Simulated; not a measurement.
# SrAl2: a listed cell, distorted in several ways, part 2 of 2

Aim: see how energy, forces, stress and gap of SrAl2 answer to moves of single atoms, distortions that keep the symmetry. Nothing is relaxed unless a step says so.

DFT PBEsol, scalar-relativistic, plane waves, PAW.

## (6) A change within the space group

What differs from the listed cell: strain xx, yy, zz, yz, xz, xy = -1.4, -1.4, -1.4, +0.0, +0.0, +0.0 %.

input.yaml reads:

```yaml
crystal:
  lattice:
    - [0.0, 4.0705316337, 4.0705316337]
    - [4.0705316337, 0.0, 4.0705316337]
    - [4.0705316337, 4.0705316337, 0.0]
  atoms:
    - { symbol: Sr, position: [0.0, 0.0, 0.0] }
    - { symbol: Sr, position: [0.25, 0.25, 0.25] }
    - { symbol: Al, position: [0.625, 0.625, 0.625] }
    - { symbol: Al, position: [0.125, 0.625, 0.625] }
    - { symbol: Al, position: [0.625, 0.125, 0.625] }
    - { symbol: Al, position: [0.625, 0.625, 0.125] }
basis:
  ecutwfc: 420
kpoints:
  mp_grid: { grid: [8, 8, 8] }
hamiltonian:
  xc: pbesol
scf:
  occupations: { method: gaussian, width: 0.1 }
output:
  forces: true
  stress: true
  eigenvalues: true
  populations: true
```

The run is started by

```
$ dft run input.yaml --threads 1 --pin off --max-ram 1331MiB --backend cpu --events-out ev --progress --plain --runs-dir out
```

Standard output, cut to the lines that bear on the results:

```text
Warning: RAYON_NUM_THREADS=1 ignored (pool sized by the plan → 1); use --threads N
[...]
Pseudopotentials: kind: paw
Pseudopotential: Sr, paw, valence charge 10, recommended cutoff 420 eV (normal), Sr.paw
Pseudopotential: Al, paw, valence charge 3, recommended cutoff 420 eV (normal), Al.paw
Functional definition: PBEsol
[...]
Crystal: 6 atoms, lattice volume = 134.891 Å³
Basis set: ecut = 420 eV, 2685 PW (Γ), exchange–correlation on 80×80×80 points (8 copies of the dense FFT grid, shifted against one another)
Bands: 22, of which v1, the nominal top of the filled ones, is band 16 counted from 1 (15 counted from 0)
Symmetry: 48 space group operations
Space group: Fd-3m (ITA 227), of the structure as read, at distance tolerance 5.1e-5 Å
k-points: 29 of 512
[...]
SCF iter   1: F=—  HF=-9084.276781 eV  |F-HF|=—  |Δ(HF+E_count)|=         —  Δρ=1.93e-3  dr2=4.40e-3  ethr=1.77e-3  ⟨swp⟩=11.1  Hψ=4662  notcnv=0
[...]
E sigma→0 (E₀):  -9084.269584 eV
Entropy (-TS):   -0.012953 eV (-2.159 meV/atom)
Fermi energy:    7.871115 eV
[...]
--- Forces (eV/Å), atoms counted from 1 ---
  atom   1  Sr     0.00000000    -0.00000000     0.00000000
  atom   2  Sr     0.00000000    -0.00000000    -0.00000000
  atom   3  Al     0.00000000    -0.00000000    -0.00000000
  atom   4  Al     0.00000000    -0.00000000     0.00000000
  atom   5  Al     0.00000000    -0.00000000     0.00000000
  atom   6  Al     0.00000000    -0.00000000     0.00000000
[...]
--- Stress (GPa, compression-positive) ---
        1.099233      -0.000000      -0.000000
       -0.000000       1.099233       0.000000
       -0.000000       0.000000       1.099233
  P = ⅓ Tr σ = 1.0992 GPa (10.992 kbar)
--- Band table (eV; the first three rows and the last of 29) ---
[... band rows left out ...]
[...]
--- Löwdin populations: 6 sites ---
  site symbol       q [e]
     0     Sr      8.3214
     1     Sr      8.3214
     2     Al      3.6659
     3     Al      3.6659
     4     Al      3.6659
     5     Al      3.6659
  spilling = 0.021677 (of n_electrons = 32.000000)
```

It took 7.4 s on 1 thread of an x86-64 CPU, shared host; peak memory 0.51 GiB.

Per atom:

| atom | Löwdin electrons |
| --- | --- |
| Sr1 | 8.32 |
| Sr2 | 8.32 |
| Al3 | 3.67 |
| Al4 | 3.67 |
| Al5 | 3.67 |
| Al6 | 3.67 |

The Löwdin counts miss 0.69 of the 32 electrons, which the atomic orbitals do not span, so they are no charges.

## (7) One atom moved

What differs from the listed cell: atom 3 (Al) moved by 0.15 Å.

input.yaml reads:

```yaml
crystal:
  lattice:
    - [0.0, 4.1287469659, 4.1287469659]
    - [4.1287469659, 0.0, 4.1287469659]
    - [4.1287469659, 4.1287469659, 0.0]
  atoms:
    - { symbol: Sr, position: [0.0, 0.0, 0.0] }
    - { symbol: Sr, position: [0.25, 0.25, 0.25] }
    - { symbol: Al, position: [0.6431653176, 0.6068346824, 0.6431653176] }
    - { symbol: Al, position: [0.125, 0.625, 0.625] }
    - { symbol: Al, position: [0.625, 0.125, 0.625] }
    - { symbol: Al, position: [0.625, 0.625, 0.125] }
basis:
  ecutwfc: 420
kpoints:
  mp_grid: { grid: [8, 8, 8] }
hamiltonian:
  xc: pbesol
scf:
  occupations: { method: gaussian, width: 0.1 }
output:
  forces: true
  stress: true
  eigenvalues: true
```

The run is started by

```
$ dft run input.yaml --threads 1 --pin off --max-ram 1331MiB --backend cpu --events-out ev --progress --plain --runs-dir out
```

Standard output, cut to the lines that bear on the results:

```text
Warning: RAYON_NUM_THREADS=1 ignored (pool sized by the plan → 1); use --threads N
[...]
[... 4 set-up lines as earlier in the session ...]
[...]
Crystal: 6 atoms, lattice volume = 140.762 Å³
Basis set: ecut = 420 eV, 2733 PW (Γ), exchange–correlation on 80×80×80 points (8 copies of the dense FFT grid, shifted against one another)
Bands: 22, of which v1, the nominal top of the filled ones, is band 16 counted from 1 (15 counted from 0)
Symmetry: 2 space group operations
Space group: Cm (ITA 8), of the structure as read, at distance tolerance 5.2e-5 Å
k-points: 150 of 512 (time reversal used)
[...]
SCF iter   1: F=—  HF=-9084.235163 eV  |F-HF|=—  |Δ(HF+E_count)|=         —  Δρ=1.89e-3  dr2=3.99e-3  ethr=1.77e-3  ⟨swp⟩=10.7  Hψ=24578  notcnv=0
[...]
SCF iter   6: F=-9084.233191 eV  HF=-9084.233191 eV  |F-HF|=9.86e-9  |Δ(HF+E_count)|=   3.43e-8  Δρ=2.89e-6  dr2=1.39e-8  ethr=3.13e-10  ⟨swp⟩=9.5  Hψ=16736  notcnv=0
[...]
SCF converged after 6 iterations
Free energy (F): -9084.233191 eV
[...]
E sigma→0 (E₀):  -9084.227078 eV
Entropy (-TS):   -0.012226 eV (-2.038 meV/atom)
Fermi energy:    7.456407 eV
[...]
--- Forces (eV/Å), atoms counted from 1 ---
  atom   1  Sr    -0.05018420     0.15658547    -0.05018420
  atom   2  Sr    -0.03707059     0.10917655    -0.03707059
  atom   3  Al    -0.02862619    -0.55838777    -0.02862619
  atom   4  Al    -0.04954996     0.12829156     0.11550292
  atom   5  Al     0.04992853     0.03604560     0.04992853
  atom   6  Al     0.11550292     0.12829156    -0.04954996
[...]
--- Stress (GPa, compression-positive) ---
       -0.990462       0.033304      -0.016094
        0.033304      -0.876747       0.033304
       -0.016094       0.033304      -0.990462
  P = ⅓ Tr σ = -0.9526 GPa (-9.526 kbar)
--- Band table (eV; the first three rows and the last of 150) ---
[... band rows left out ...]
[...]
```

Run time: 45 s. Hardware: 1 thread of an x86-64 CPU, shared host; peak memory 0.75 GiB.

## (8) Changing settings: chi_scale 0.0, scf.algorithm direct_min

input.yaml, as its differences from that of step 7:

```diff
@@ -20,5 +20,7 @@
   occupations: { method: gaussian, width: 0.1 }
+  initial_density: { chi_scale: 0.0 }
+  algorithm: direct_min
 output:
   forces: true
+  eigenvalues: true
   stress: true
-  eigenvalues: true
```

The run is started by

```
$ dft run input.yaml --threads 1 --pin off --max-ram 1331MiB --backend cpu --events-out ev --progress --plain --runs-dir out
```

Standard output, cut to the lines that bear on the results:

```text
Warning: RAYON_NUM_THREADS=1 ignored (pool sized by the plan → 1); use --threads N
[...]
[... 4 set-up lines as earlier in the session ...]
[...]
Crystal: 6 atoms, lattice volume = 140.762 Å³
Basis set: ecut = 420 eV, 2733 PW (Γ), exchange–correlation on 80×80×80 points (8 copies of the dense FFT grid, shifted against one another)
Bands: 22, of which v1, the nominal top of the filled ones, is band 16 counted from 1 (15 counted from 0)
[... 2 set-up lines as earlier in the session ...]
k-points: 150 of 512 (time reversal used)
[...]
SCF converged after 7 iterations
Stability not checked: this state was not tested for a lower state beside it, because a direct minimisation reached the state, and no test of it is asked (direct_minimisation; see scf.lower_state_search)
Free energy (F): -9084.233191 eV
[...]
E sigma→0 (E₀):  -9084.227078 eV
Entropy (-TS):   -0.012225 eV (-2.038 meV/atom)
Fermi energy:    7.456401 eV
[...]
--- Forces (eV/Å), atoms counted from 1 ---
  atom   1  Sr    -0.05018791     0.15658877    -0.05018791
  atom   2  Sr    -0.03706925     0.10917388    -0.03706925
  atom   3  Al    -0.02860930    -0.55838122    -0.02860930
  atom   4  Al    -0.04954183     0.12828405     0.11548985
  atom   5  Al     0.04991907     0.03605017     0.04991907
  atom   6  Al     0.11548985     0.12828405    -0.04954183
[...]
--- Stress (GPa, compression-positive) ---
       -0.990461       0.033305      -0.016094
        0.033305      -0.876746       0.033305
       -0.016094       0.033305      -0.990461
  P = ⅓ Tr σ = -0.9526 GPa (-9.526 kbar)
--- Band table (eV; the first three rows and the last of 150) ---
[... band rows left out ...]
[...]
```

Wall time 2.1 min (1 thread of an x86-64 CPU, shared host); peak memory 1 GiB.

| run | ending | energy change | pressure (GPa) | gap (eV) | force (eV/Å) | cycles | time |
| --- | --- | --- | --- | --- | --- | --- | --- |
| step 7 | converged | 0 | -1.0 | 0.00 | 0.56 | 6 | 45 s |
| variant | converged | 0.0 meV/atom | -1.0 | 0.00 | 0.56 | 7 | 2.1 min |

The changed start and solver doesn't alter the result here (within 0.5 meV/atom). Cost: 7 SCF cycles against 6, 2.1 min against 45 s.

## (9) Results

This closing draws on all 2 parts.

| step | case | energy (meV/atom) | pressure (GPa) | largest force (eV/Å) | gap on the mesh (eV) |
| --- | --- | --- | --- | --- | --- |
|  | listed cell | 0 | -1.1 | 0.00 | 0.00 |
| 4 | a change within the space group | +28.3 | 5.4 | 0.00 | 0.00 |
| 5 | a distortion that keeps the symmetry | +28.0 | 5.3 | 0.00 | 0.00 |
| 6 | a change within the space group | -0.1 | 1.1 | 0.00 | 0.00 |
| 7 | one atom moved | +7.0 | -1.0 | 0.56 | 0.00 |

Energies are counted from the listed cell, with the smearing taken to zero. A gap of 0.00 means none on the mesh at this level.

In words: The listed cell carries -1.1 GPa and forces up to 0.00 eV/Å at this level, so it is not this functional's equilibrium. The lowest comparable point ties with the listed cell within 3 meV/atom. The costliest is step 4, at 28 meV/atom. Among the distorted cells of the listed formula and level the largest force, 0.56 eV/Å, acts on Al3 in step 7. The pressure is 5.4 GPa in the smallest cell and -1.0 GPa in the largest; between them shape and moved atoms count too. The distorted cells of the listed formula and level show no gap on the mesh.
